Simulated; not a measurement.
This script for the spin response to a magnetic field of K₃Re, space group Fm-3m with the DFT code, driven from Python holds a mistake.

`k3re.py`
```python
# -*- coding: utf-8 -*-
import dft as az
import numpy as np

CUTOFF_EV = 450
FILLING = "fermi_dirac"
K_SPACING = 0.29

system = (
    az.Lattice.of((0.0, 4.416617, 4.416617), (4.416617, 0.0, 4.416617), (4.416617, 4.416617, 0.0))
    .atom("K", (0.75, 0.75, 0.75))
    .atom("K", (0.25, 0.25, 0.25))
    .atom("K", (0.5, 0.5, 0.5))
    .atom("Re", (0.0, 0.0, 0.0))
)

base = (
    system
    .pseudopotentials("paw")
    .functional(az.Functional.PBE)
    .basis(CUTOFF_EV)
    .occupations(FILLING)
    .kpoints(spacing=K_SPACING)
    .spin("collinear")
)
rows = []
for tesla in [0, 100, 200, 400]:
    r = (base.magnetic_field(tesla) if tesla else base).run(threads=1, pin="off").report
    rows.append((tesla, r["magnetization_mub"], r["free_energy_ev"], r["components"].get("e_zeeman", 0.0)))
for row in rows:
    print("; ".join(f"{name} = {round(v, 4) if isinstance(v, float) else v}" for name, v in zip(["B (T)", "moment muB", "F eV", "Zeeman term eV"], row)))
slope = np.polyfit([row[0] for row in rows], [row[1] for row in rows], 1)[0]
print(f"dM/dB = {1000 * slope:.4f} muB per 1000 T per cell")
```

Output of `python k3re.py`:
```text
Traceback (most recent call last):
  File "k3re.py", line 19, in <module>
    .pseudopotentials("paw")
     ^^^^^^^^^^^^^^^^
AttributeError: 'Crystal' object has no attribute 'pseudopotentials'
```

What is wrong, and how is it mended?

The fault: settings are called on the crystal, without .calculation(). The correction:

```diff
--- before
+++ after
@@ -17,3 +17,3 @@
 base = (
-    system
+    system.calculation()
     .pseudopotentials("paw")
```

With that change:

Output of `python k3re.py`:
```text
RunWarning: this spin-polarised run has no starting moment large enough to seed its density, so its SCF can try parallel moments of its own, which can die out, and starts no order whose moments cancel. Behind that start scf.lower_state_search: light tries no other order and makes no probe for moments, and off searches nothing, so another order or size of moments can lie lower. To look for one, give starting moments (crystal.atoms[].spin, magnetization.per_species, [...]
B (T) = 0; moment muB = 3.7806; F eV = -15475.4545; Zeeman term eV = 0.0
B (T) = 100; moment muB = 3.7916; F eV = -15475.4764; Zeeman term eV = -0.0219
B (T) = 200; moment muB = 3.8029; F eV = -15475.4984; Zeeman term eV = -0.044
B (T) = 400; moment muB = 3.827; F eV = -15475.5425; Zeeman term eV = -0.0886
dM/dB = 0.1162 muB per 1000 T per cell
```
(Warnings from the package without file and line, shortened.)

Absolute energies stand on the zero of these potentials, so only differences at equal settings mean something. A total without «per atom» is that of the cell as typed. For a metal this k-point mesh is coarse: on a finer one energies can move by several to tens of meV an atom and pressures by half a GPa or more, differences at one mesh by less. Spin-orbit coupling, which matters for elements this heavy, is left out. This cell is a computed structure, which may not be the phase found in nature. Orbital magnetism is left out. The response of a metal hangs strongly on mesh and smearing, and a straight-line fit holds only where the moment is linear in the field. The whole script took 26 s on 1 thread of Arm Neoverse V2, with other jobs on the host, peak memory 0.52 GiB.

(A comment or docstring line of the script was reworded after the run, the code is as it ran; lines on the test bed's own set-up are left out of the output.)
